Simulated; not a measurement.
# Cl₂ on a Al(111) slab cut from the Fm-3m phase: a line through a two-coordinate scan

Aim: follow the energy of Cl₂ on a Al(111) slab cut from the Fm-3m phase (12 atoms of substrate and one adsorbate in a 2 × 2 cell) along one coordinate, distance Cl13-Cl14, with the other held at height of the Cl2 axis above the plane of Al9 = 1.44 Å.

Computed with an electronic-structure code (DFT PBE, scalar-relativistic, plane waves, PAW, unless a step's input says otherwise).

9 further runs of the same task are left out: 9 set aside as unsound or not needed.

## Step 1: The structure to begin with

Symmetry: Cm, No. 8, monoclinic system. Conventional cell: a = 9.896 Å, b = 5.714 Å, c = 22.601 Å, α = 90.00°, β = 90.00°, γ = 90.00°. Around Al (site symmetry m) lie 9 Al at 2.83 to 2.86 Å. Al (site symmetry 1) has 9 Al at 2.83 to 2.86 Å as nearest neighbours. Al (site symmetry 1) is surrounded by 12 Al at 2.83 to 2.86 Å. Al (site symmetry m) is surrounded by 12 Al at 2.83 to 2.86 Å. Around Al (site symmetry 1) lie 9 Al at 2.83 to 2.86 Å and 2 Cl at 2.90 Å. Al (site symmetry m) is surrounded by 2 Cl at 2.39 Å. Only part of the 10 independent sites is listed.

Structure file:

```
Al Cl
1.0
     5.71352    0.00000    0.00000
    -2.85676    4.94805    0.00000
     0.00000    0.00000   22.60138
Al Cl
12 2
Direct
  0.33333 0.16667 0.17698
  0.33333 0.66667 0.17698
  0.83333 0.16667 0.17698
  0.83333 0.66667 0.17698
  0.16667 0.33333 0.27878
  0.16667 0.83333 0.27878
  0.66667 0.33333 0.27878
  0.66667 0.83333 0.27878
  0.00000 0.00000 0.38057
  0.00000 0.50000 0.38057
  0.50000 0.00000 0.38057
  0.50000 0.50000 0.38057
  0.33373 0.50000 0.44428
  0.66627 0.50000 0.44428
```

This is the geometry of the first run shown, built on a cell relaxed beforehand with the same method.

## Step 2: The scan

Atoms count from 1 in the order of the input.

Cl2 lies flat over one site of a rigid substrate while its bond length and height are varied.

- distance Cl13-Cl14: 8 values from 1.900 to 3.542 Å
- height of the Cl2 axis above the plane of Al9: 8 values from 0.80 to 3.60 Å

Nothing else is relaxed. Points are written as (first, second).

## Step 3: Grid point (1.900 Å, 1.44 Å)

A dipole layer in the vacuum cancels the field that periodic copies would set up if the slab's two faces differ.

The input, input.yaml:

```yaml
crystal:
  lattice:
    - [5.7135165839, 0.0, 0.0]
    - [-2.8567582919, 4.9480505066, 0.0]
    - [0.0, 0.0, 22.6013781942]
  atoms:
    - { symbol: Al, position: [0.3333333333, 0.1666666667, 0.1769803578] }
    - { symbol: Al, position: [0.3333333333, 0.6666666667, 0.1769803578] }
    - { symbol: Al, position: [0.8333333333, 0.1666666667, 0.1769803578] }
    - { symbol: Al, position: [0.8333333333, 0.6666666667, 0.1769803578] }
    - { symbol: Al, position: [0.1666666667, 0.3333333333, 0.2787759133] }
    - { symbol: Al, position: [0.1666666667, 0.8333333333, 0.2787759133] }
    - { symbol: Al, position: [0.6666666667, 0.3333333333, 0.2787759133] }
    - { symbol: Al, position: [0.6666666667, 0.8333333333, 0.2787759133] }
    - { symbol: Al, position: [0.0, 0.0, 0.3805687476] }
    - { symbol: Al, position: [0.0, 0.5, 0.3805687476] }
    - { symbol: Al, position: [0.5, 0.0, 0.3805687476] }
    - { symbol: Al, position: [0.5, 0.5, 0.3805687476] }
    - { symbol: Cl, position: [0.3337276201, 0.5, 0.4442816765] }
    - { symbol: Cl, position: [0.6662723799, 0.5, 0.4442816765] }
basis:
  ecutwfc: 420
kpoints:
  mp_grid: { grid: [6, 6, 1] }
hamiltonian:
  xc: pbe
  pseudopotentials: { kind: paw, paw: { folder: soft_1 } }
scf:
  occupations: { method: gaussian, width: 0.1 }
output:
  forces: true
  eigenvalues: true
efield:
  axis: 3
  dipole_correction: true
  ramp_width: 0.04
```

Started as:

```sh
$ dft run input.yaml --threads 1 --pin off --max-ram 3072MiB --backend cpu --events-out ev --progress --plain --runs-dir out
```

What it wrote (excerpt; [...] marks lines left out):

```text
Warning: RAYON_NUM_THREADS=1 ignored (pool sized by the plan → 1); use --threads N
[...]
Pseudopotentials: kind: paw
Pseudopotential: Al, paw, valence charge 3, recommended cutoff 420 eV (normal), <dir>
Pseudopotential: Cl, paw, valence charge 7, recommended cutoff 420 eV (normal), <dir>
Functional definition: PBE
[...]
Crystal: 14 atoms, lattice volume = 638.958 Å³
Basis set: ecut = 420 eV, 12591 PW (Γ), exchange–correlation on 80×80×320 points (8 copies of the dense FFT grid, shifted against one another)
Bands: 39, of which v1, the nominal top of the filled ones, is band 25 counted from 1 (24 counted from 0)
Symmetry: 2 space group operations
Space group: Cm (ITA 8), of the structure as read, at distance tolerance 8.6e-5 Å
k-points: 13 of 36 (time reversal used)
[...]
SCF iter   1: F=—  HF=-8601.512152 eV  |F-HF|=—  |Δ(HF+E_count)|=         —  Δρ=2.61e-2  dr2=2.13e1  ethr=3.10e-3  p=0.000 e·Å  D=2.38e-7 V/Å  ΔV_dip=-0.00 eV  dr2_dipole=6.84e-1  V_vac-E_F(+/−)=6.36/6.36 eV  ⟨swp⟩=11.5  Hψ=3764  notcnv=0  defer=4
[...]
SCF iter  10: F=-8597.585069 eV  HF=-8597.585069 eV  |F-HF|=2.11e-8  |Δ(HF+E_count)|=   1.15e-7  Δρ=9.21e-7  dr2=1.66e-8  ethr=2.00e-10  p=0.152 e·Å  D=4.30e-2 V/Å  ΔV_dip=-0.97 eV  dr2_dipole=1.96e-10  V_vac-E_F(+/−)=2.95/3.92 eV  ⟨swp⟩=39.0  Hψ=5035  notcnv=0
the search or the solves at the SCF's close seem to have found levels that the self-consistency loop had missed (the run counts 1). By its estimate they hold under 1e-12 electrons; where the run keeps them, the occupations were computed again with them
[...]
SCF converged after 10 iterations
Free energy (F): -8597.585069 eV
[...]
E sigma→0 (E₀):  -8597.567199 eV
Entropy (-TS):   -0.035741 eV (-2.553 meV/atom)
Fermi energy:    0.837286 eV
Dipole field:    D = 0.043040 V/Å  (p = 0.151978 e·Å, saw-weighted, corrected)
Work function:   Φ+ = 2.9453 eV   Φ− = 3.9180 eV
Levels:          The Fermi level and band energies are counted from a zero that moves with the ramp; work functions are not
[...]
--- Forces (eV/Å), atoms counted from 1 ---
  atom   1  Al    -0.00000000    -0.05303704    -0.09435913
  atom   2  Al    -0.00570019     0.09794939    -0.04539819
  atom   3  Al    -0.00000000    -0.06615146    -0.10793477
  atom   4  Al     0.00570019     0.09794939    -0.04539819
  atom   5  Al     0.02377126    -0.10572222     0.27034209
  atom   6  Al    -0.00000000    -0.11212192    -0.00609348
  atom   7  Al    -0.02377126    -0.10572222     0.27034209
  atom   8  Al    -0.00000000    -0.10176027     0.14358908
[...]
--- Band table (eV; the first three rows and the last of 13) ---
[...]
```

It took 25 s on 1 thread of Intel Xeon 6975P-C (Granite Rapids), shared host; peak memory 0.78 GiB.

This gives work function 2.95 eV (top face), 3.92 eV (bottom face); dipole along +c 0.152 e·Å per cell.

## Step 4: Point (2.000 Å, 1.44 Å)

Edit input.yaml of step 3 so:

```diff
@@ -18,4 +18,4 @@
     - { symbol: Al, position: [0.5, 0.5, 0.3805687476] }
-    - { symbol: Cl, position: [0.3337276201, 0.5, 0.4442816765] }
-    - { symbol: Cl, position: [0.6662723799, 0.5, 0.4442816765] }
+    - { symbol: Cl, position: [0.3249764422, 0.5, 0.4442816765] }
+    - { symbol: Cl, position: [0.6750235578, 0.5, 0.4442816765] }
 basis:
@@ -32,2 +32,6 @@
   eigenvalues: true
+  write_density: true
+  write_potential: true
+  elf: true
+  volumetric_format: npy
 efield:
```

Started as:

```sh
$ dft run input.yaml --threads 1 --pin off --max-ram 3072MiB --backend cpu --events-out ev --progress --plain --runs-dir out
```

What it wrote:

```text
Warning: RAYON_NUM_THREADS=1 ignored (pool sized by the plan → 1); use --threads N
Engine: dft, x86_64-unknown-linux-gnu
[... 4 set-up lines as earlier in the session ...]
  parameter kappa = 0.804
  parameter beta = 0.06672455060314922
  exchange = pbe_x(kappa = kappa, mu = beta*pi^2/3)
  correlation = pbe_c(beta = beta)
Crystal: 14 atoms, lattice volume = 638.958 Å³
Basis set: ecut = 420 eV, 12591 PW (Γ), exchange–correlation on 80×80×320 points (8 copies of the dense FFT grid, shifted against one another)
Bands: 39, of which v1, the nominal top of the filled ones, is band 25 counted from 1 (24 counted from 0)
[... 2 set-up lines as earlier in the session ...]
k-points: 13 of 36 (time reversal used)
Non-local potential: Al, projectors of the file, l = 0: 2, l = 1: 2, l = 2: 1
Non-local potential: Cl, projectors of the file, l = 0: 2, l = 1: 2, l = 2: 1
PAW form: soft (Blöchl's): semilocal exchange-correlation on the pseudo side does not see the compensation charge
PAW one-centre angular grid: Al, 110 points (default); XC on 64 Gauss nodes
PAW one-centre angular grid: Cl, 110 points (default); XC on 64 Gauss nodes
Initial density: superposition of atomic densities (neutral atoms: chi_scale 0, normalization atom)
Initial wavefunctions: pseudopotential atomic-orbital guess
Functional: x = pbe(κ = 0.804, μ = 0.2195149727645171), c = pbe(β = 0.06672455060314922)
SCF iter   1: F=—  HF=-8603.316653 eV  |F-HF|=—  |Δ(HF+E_count)|=         —  Δρ=2.52e-2  dr2=2.01e1  ethr=3.10e-3  p=0.000 e·Å  D=2.38e-7 V/Å  ΔV_dip=-0.00 eV  dr2_dipole=5.33e-1  V_vac-E_F(+/−)=6.40/6.40 eV  ⟨swp⟩=11.6  Hψ=3675  notcnv=0  defer=4
efield: sawtooth ramp at fractional position 0.7906 (placed from the atoms, in the widest stretch of the axis that holds none; the zero of the levels goes with the place), width 0.0400; the density the first Hamiltonian is built on has a dipole p = 0.000 e·Å; the dipole correction subtracts the counter field D = 2.38e-7 V/Å, which shifts the + side's vacuum level by -0.00 eV against the − side's; the planar-averaged density in the ramp window peaks in size at 3.4e-7 e/Å³
preconditioner: auto → LDOS  [metal: Δε(μ)=0.072 eV  Ē_g=7.225 eV  σ=0.100 eV  W_gap=0.37  n_scr=66 (ndim 8)  ℏωp=10.0 eV  f_vac=0.536  D(μ)=5.87/eV (n_scr^D=14)  β→1.0]
SCF iter   2: F=—  HF=-8601.463416 eV  |F-HF|=—  |Δ(HF+E_count)|=    1.85e0  Δρ=2.22e-2  dr2=8.72e0  ethr=3.10e-3  p=0.437 e·Å  D=1.24e-1 V/Å  ΔV_dip=-2.80 eV  dr2_dipole=8.82e-1  V_vac-E_F(+/−)=1.16/3.96 eV  ⟨swp⟩=12.3  Hψ=2609  notcnv=0  defer=87
SCF iter   3: F=—  HF=-8599.636884 eV  |F-HF|=—  |Δ(HF+E_count)|=    1.83e0  Δρ=5.18e-3  dr2=4.35e-1  ethr=3.10e-3  p=0.108 e·Å  D=3.05e-2 V/Å  ΔV_dip=-0.69 eV  dr2_dipole=5.42e-3  V_vac-E_F(+/−)=3.63/4.32 eV  ⟨swp⟩=6.4  Hψ=1779  notcnv=0  defer=79
SCF iter   4: F=—  HF=-8599.531047 eV  |F-HF|=—  |Δ(HF+E_count)|=   1.06e-1  Δρ=1.08e-3  dr2=2.43e-2  ethr=8.70e-4  p=0.151 e·Å  D=4.28e-2 V/Å  ΔV_dip=-0.97 eV  dr2_dipole=9.92e-6  V_vac-E_F(+/−)=3.12/4.08 eV  ⟨swp⟩=3.2  Hψ=909  notcnv=0  defer=91
SCF iter   5: F=—  HF=-8599.530756 eV  |F-HF|=—  |Δ(HF+E_count)|=   2.91e-4  Δρ=4.24e-4  dr2=2.54e-3  ethr=4.86e-5  p=0.152 e·Å  D=4.30e-2 V/Å  ΔV_dip=-0.97 eV  dr2_dipole=6.19e-4  V_vac-E_F(+/−)=2.98/3.95 eV  ⟨swp⟩=2.6  Hψ=898  notcnv=0  defer=87
SCF iter   6: F=—  HF=-8599.530610 eV  |F-HF|=—  |Δ(HF+E_count)|=   1.47e-4  Δρ=1.35e-4  dr2=2.73e-4  ethr=5.07e-6  p=0.148 e·Å  D=4.19e-2 V/Å  ΔV_dip=-0.95 eV  dr2_dipole=9.57e-5  V_vac-E_F(+/−)=2.98/3.93 eV  ⟨swp⟩=2.2  Hψ=803  notcnv=0  defer=87
SCF iter   7: F=—  HF=-8599.530653 eV  |F-HF|=—  |Δ(HF+E_count)|=   4.31e-5  Δρ=2.93e-5  dr2=7.77e-6  ethr=5.47e-7  p=0.145 e·Å  D=4.10e-2 V/Å  ΔV_dip=-0.93 eV  dr2_dipole=1.34e-7  V_vac-E_F(+/−)=2.99/3.91 eV  ⟨swp⟩=2.0  Hψ=727  notcnv=0  defer=87
SCF iter   8: F=—  HF=-8599.530586 eV  |F-HF|=—  |Δ(HF+E_count)|=   6.63e-5  Δρ=8.33e-6  dr2=7.85e-7  ethr=1.55e-8  p=0.144 e·Å  D=4.08e-2 V/Å  ΔV_dip=-0.92 eV  dr2_dipole=1.08e-9  V_vac-E_F(+/−)=2.99/3.91 eV  ⟨swp⟩=2.9  Hψ=895  notcnv=0  defer=87
SCF iter   9: F=—  HF=-8599.530587 eV  |F-HF|=—  |Δ(HF+E_count)|=   7.89e-7  Δρ=2.73e-6  dr2=1.27e-7  ethr=2.00e-10  p=0.144 e·Å  D=4.08e-2 V/Å  ΔV_dip=-0.92 eV  dr2_dipole=3.00e-9  V_vac-E_F(+/−)=2.99/3.91 eV  ⟨swp⟩=45.2  Hψ=7364  notcnv=0
SCF iter  10: F=-8599.530587 eV  HF=-8599.530587 eV  |F-HF|=1.23e-8  |Δ(HF+E_count)|=   8.69e-8  Δρ=7.55e-7  dr2=1.02e-8  ethr=2.00e-10  p=0.144 e·Å  D=4.08e-2 V/Å  ΔV_dip=-0.92 eV  dr2_dipole=8.99e-10  V_vac-E_F(+/−)=2.99/3.91 eV  ⟨swp⟩=15.6  Hψ=4006  notcnv=0
SCF 1 converged in 10 iterations: F = -8599.530587 eV  dr2 = 1.02e-8
WARN: The input density's exchange-correlation potential varies sharply where the density is thin. Do not read a vacuum level from v_tot or v_xc, or from such a field of the output density. On a cell that repeats whose density bears no net charge and no dipole along the vacuum's axis use v_es (v_loc + v_h of the components); under efield.dipole_correction with no amplitude use v_es + v_field, which holds any external_charges[].barrier, or the levels of the report's work_function block, which leave it out; under a non-zero efield.amplitude the vacuum is tilted and has no level; on a cell that repeats and bears such a dipole with no correction it is tilted too, and efield.dipole_correction with no amplitude gives each side of its ramp a level where efield: is served; in a cell that repeats whose density bears a net charge (total_charge, or a fill off its count) it is curved and has none; of a slab under crystal.periodic whose density bears no net charge use v_es, which has a level on each side, short of where the two are joined; of another it falls or rises all the way out and has none; of a slab beside external_charges read slab_vacuum_level instead, which it has where they leave it neutral. The grid or the basis barely resolves most such structure, and the values can differ between equally converged runs; as a rule a tighter scf.convergence.dr2_threshold does not remove it. Where the density itself ripples (under the LDA too) a higher basis.ecutwfc lessens it. The files hold the spikes' plane waves up to the density's cutoff. Files: v_tot and the like, and their columns of v_z.tsv (output.write_potential); v_xc and the like, and their columns of v_comp_z.tsv (output.write_potential_components); where files of the output density stand in their place, no point of their own thin density is over the threshold below, and this is of outcome.potential() and, of a run that writes arrays (npy), the arrays of these names. Measured: with its Gaussian average of σ = 0.25 Å subtracted twice, the exchange-correlation potential is over 0.1 eV at 2 of the grid points where the equally averaged density (valence and model cores) is under 1e-3 e/Å³, and 0.102 eV at the most among them, at an averaged density of 2.9e-8 e/Å³. See output.write_potential in the manual, Limitations
SCF converged after 10 iterations
Free energy (F): -8599.530587 eV
Harris-Foulkes:  -8599.530587 eV  (|F-HF|=1.23e-8)
Internal energy: -8599.497992 eV  (E = F + TS)
E sigma→0 (E₀):  -8599.514290 eV
Entropy (-TS):   -0.032595 eV (-2.328 meV/atom)
Fermi energy:    0.829712 eV
Dipole field:    D = 0.040805 V/Å  (p = 0.144087 e·Å, saw-weighted, corrected)
Work function:   Φ+ = 2.9876 eV   Φ− = 3.9098 eV
Levels:          The Fermi level and band energies are counted from a zero that moves with the ramp; work functions are not
--- Per-component energies (eV) ---
  E_band       = -266.164325
  E_kinetic    = 601.527004
  E_local      = -12905.212898  (includes V_loc(G=0)·N_el)
  E_nonlocal   = 190.137987
  E_hartree    = 6243.847066
  E_xc         = -672.645030
  E_vxc        = -589.712570  (∫ρ·V_xc dr)
  E_paw        = -6953.596107  (= ΣΔE_a)
  E_vpaw       = -49.937026  (= ΣTr[D̂ρ^β])
  E_aug_tail   = 0.000187  (compensation charges beyond the density's cutoff)
  E_efield     = 0.002940  (sawtooth field / dipole correction)
  E_vefield    = -0.662098  (∫n·V_field dr)
  E_ewald      = 4896.440861
  E_smearing   = -0.032595  (= −TS)
  E_closure    = -0.000000  (closes the sum)
  Σ components = -8599.530587   (vs F -8599.530587, Δ=0.00e0)
--- Forces (eV/Å), atoms counted from 1 ---
  atom   1  Al    -0.00000000    -0.05747447    -0.08917786
  atom   2  Al    -0.00926530     0.09979185    -0.03467986
  atom   3  Al    -0.00000000    -0.06341661    -0.10177334
  atom   4  Al     0.00926530     0.09979185    -0.03467986
  atom   5  Al     0.02175030    -0.11344442     0.26842482
  atom   6  Al    -0.00000000    -0.11871437    -0.00450302
  atom   7  Al    -0.02175030    -0.11344442     0.26842482
  atom   8  Al    -0.00000000    -0.10914673     0.15519399
  atom   9  Al    -0.04659222     0.21890181    -1.01680005
  atom  10  Al    -0.00000000    -0.23826666    -1.16031482
  atom  11  Al     0.04659222     0.21890181    -1.01680005
  atom  12  Al    -0.00000000    -0.13611239   -21.75756619
  atom  13  Cl   -17.68739647     0.15629454    12.26210283
  atom  14  Cl    17.68739647     0.15629454    12.26210283
  max |Σ_I F_I| component: 4.58e-5 eV/Å
--- Band table (eV; the first three rows and the last of 13) ---
  k-point 0: bands = ["-21.2117", "-16.7873", "-10.4574", "-9.6141", "-8.8464", "-8.0893", "-7.1414", "-6.2869", "-5.4923", "-4.7426", "-3.9639", "-3.9038", "-3.7895", "-3.7401", "-3.7131", "-3.6467", "-2.6334", "-2.4307", "-2.0409", "-2.0403", "-1.8502", "-1.6988", "-1.2047", "-0.9870", "0.2807", "0.4823", "0.9360", "1.0539", "1.0561", "1.6579", "2.1358", "2.9226", "3.2337", "3.4249", "3.8278", "3.8356", "3.9291", "4.5096", "4.8720"]
  k-point 1: bands = ["-21.2096", "-16.7908", "-10.3945", "-9.5300", "-8.7827", "-8.2800", "-6.9821", "-6.3333", "-5.5451", "-5.3735", "-4.6906", "-4.4784", "-4.4337", "-3.5007", "-3.0161", "-2.8108", "-2.7293", "-2.4142", "-2.0254", "-1.6598", "-1.5246", "-1.1921", "-0.6181", "-0.4531", "-0.1245", "0.4569", "0.6171", "1.3660", "1.4586", "2.1768", "2.3801", "2.7656", "3.2527", "3.4302", "3.6696", "3.9719", "4.2250", "4.4465", "4.5096"]
  k-point 2: bands = ["-21.2054", "-16.7978", "-10.2601", "-9.3035", "-8.7176", "-8.4659", "-6.9195", "-6.5333", "-6.4140", "-5.1735", "-5.1316", "-4.9089", "-4.8586", "-3.7703", "-3.4427", "-2.9576", "-2.0487", "-1.6269", "-1.5489", "-1.1790", "-0.8991", "-0.6704", "0.1631", "0.2966", "0.4859", "0.7175", "1.3324", "1.6835", "1.9176", "2.1870", "2.3164", "2.4830", "2.7819", "3.2133", "3.5357", "3.5788", "4.0345", "4.2917", "4.5385"]
  k-point 12: bands = ["-21.1740", "-16.9706", "-9.4236", "-8.9348", "-8.4638", "-8.2847", "-7.5101", "-7.0344", "-6.4726", "-6.0438", "-5.7370", "-5.0654", "-4.4531", "-4.0451", "-3.6676", "-3.0169", "-2.2946", "-1.8456", "-1.7106", "-1.2156", "-0.7713", "-0.0730", "0.2286", "0.4712", "1.0669", "1.5176", "1.8740", "1.9559", "2.0653", "2.2947", "2.6463", "2.8507", "3.3450", "3.3947", "3.6541", "4.3164", "4.3865", "4.5231", "4.7343"]
```

Run time: 28 s. Hardware: 1 thread of Intel Xeon 6975P-C (Granite Rapids), shared host; peak memory 0.76 GiB.

Read from this run: work function 2.99 eV (top face), 3.91 eV (bottom face); dipole along +c 0.144 e·Å per cell.

Plane-averaged electrostatic potential energy of an electron across the slab, counted from the Fermi level:

(z (Å), V (eV)): (0.00, 3.91), (0.28, 3.91), (0.57, 3.90), (0.85, 3.89), (1.41, 3.84), (1.70, 3.76), (1.98, 3.59), (2.26, 3.26), (2.54, 2.57), (2.83, 1.24), (3.11, -1.38), (3.67, -6.12), (3.96, -5.47), (4.24, -6.00), (4.52, -5.77), (4.80, -3.01), (5.09, -0.78), (5.37, -1.55), (5.93, -6.21), (6.22, -5.66), (6.50, -5.98), (6.78, -5.99), (7.06, -3.45), (7.35, -0.82), (7.63, -1.20), (8.19, -6.32), (8.48, -6.10), (8.76, -6.48), (9.04, -7.29), (9.32, -6.74), (9.61, -6.07), (9.89, -6.01), (10.45, -3.35), (10.74, -0.30), (11.02, 1.86), (11.30, 2.54), (11.58, 2.81), (11.87, 2.92), (12.15, 2.96), (12.71, 2.98), (13.00, 2.98), (13.28, 2.99), (13.56, 2.99), (13.84, 2.99), (14.13, 2.99), (14.41, 2.99), (14.97, 2.99), (15.26, 2.99), (15.54, 2.99), (15.82, 2.99)

Axes a, b and c in the maps are those of this run's conventional cell (a, b, c = 9.896, 5.714, 22.601 Å).

Density in a lattice plane of the grid's cell (edges 5.71 and 22.60 Å, at 0.250 of the third edge), which holds Al and Cl.

Values in e/Å³, 12 rows by 6 columns:
```
0.00 0.00 0.00 0.00 0.00 0.00
0.00 0.00 0.00 0.00 0.00 0.00
0.00 0.00 0.00 0.00 0.00 0.00
0.00 0.00 0.00 0.00 0.00 0.00
0.00 0.00 0.00 0.00 0.00 0.00
0.12 0.02 0.02 0.12 0.12 0.12
1.25 0.26 0.26 1.25 1.50 1.50
0.18 0.22 0.22 0.18 0.22 0.22
0.22 0.16 0.16 0.22 0.16 0.16
0.20 0.20 0.20 0.20 0.20 0.20
0.01 0.01 0.01 0.01 0.01 0.01
0.00 0.00 0.00 0.00 0.00 0.00
```
Columns run along the first of these edges and rows up along the second, over one cell in 6 and 12 even steps from the bottom left corner. Atoms in the plane (fractional): Al at (0.25, 0.38), Al at (0.75, 0.38), Cl at (0.93, 0.44), Cl at (0.57, 0.44).

ELF in the same plane.

Values, 12 rows by 6 columns:
```
0.00 0.00 0.00 0.00 0.00 0.00
0.00 0.00 0.00 0.00 0.00 0.00
0.00 0.00 0.00 0.00 0.00 0.00
0.00 0.00 0.00 0.00 0.00 0.00
0.00 0.00 0.00 0.00 0.00 0.00
0.66 0.07 0.07 0.66 0.46 0.46
0.77 0.60 0.60 0.77 0.85 0.85
0.54 0.63 0.63 0.54 0.65 0.65
0.66 0.44 0.44 0.66 0.45 0.45
0.63 0.73 0.73 0.63 0.72 0.72
0.11 0.08 0.08 0.11 0.08 0.08
0.00 0.00 0.00 0.00 0.00 0.00
```
Columns run along the first of these edges and rows up along the second, over one cell in 6 and 12 even steps from the bottom left corner. Atoms in the plane (fractional): Al at (0.25, 0.38), Al at (0.75, 0.38), Cl at (0.93, 0.44), Cl at (0.57, 0.44).

Both are smooth fields of the valence electrons: close to the nuclei they are not physical.

Outside the cores ELF peaks at 0.91 beside Cl, off the lines to its neighbours, 0.8 Å from Cl; 0.90 on the Cl–Al line, 0.8 Å from Cl; 0.83 beside Al, off the lines to its neighbours, 1.1 Å from Al.

(Part 1 of 2 ends here.)
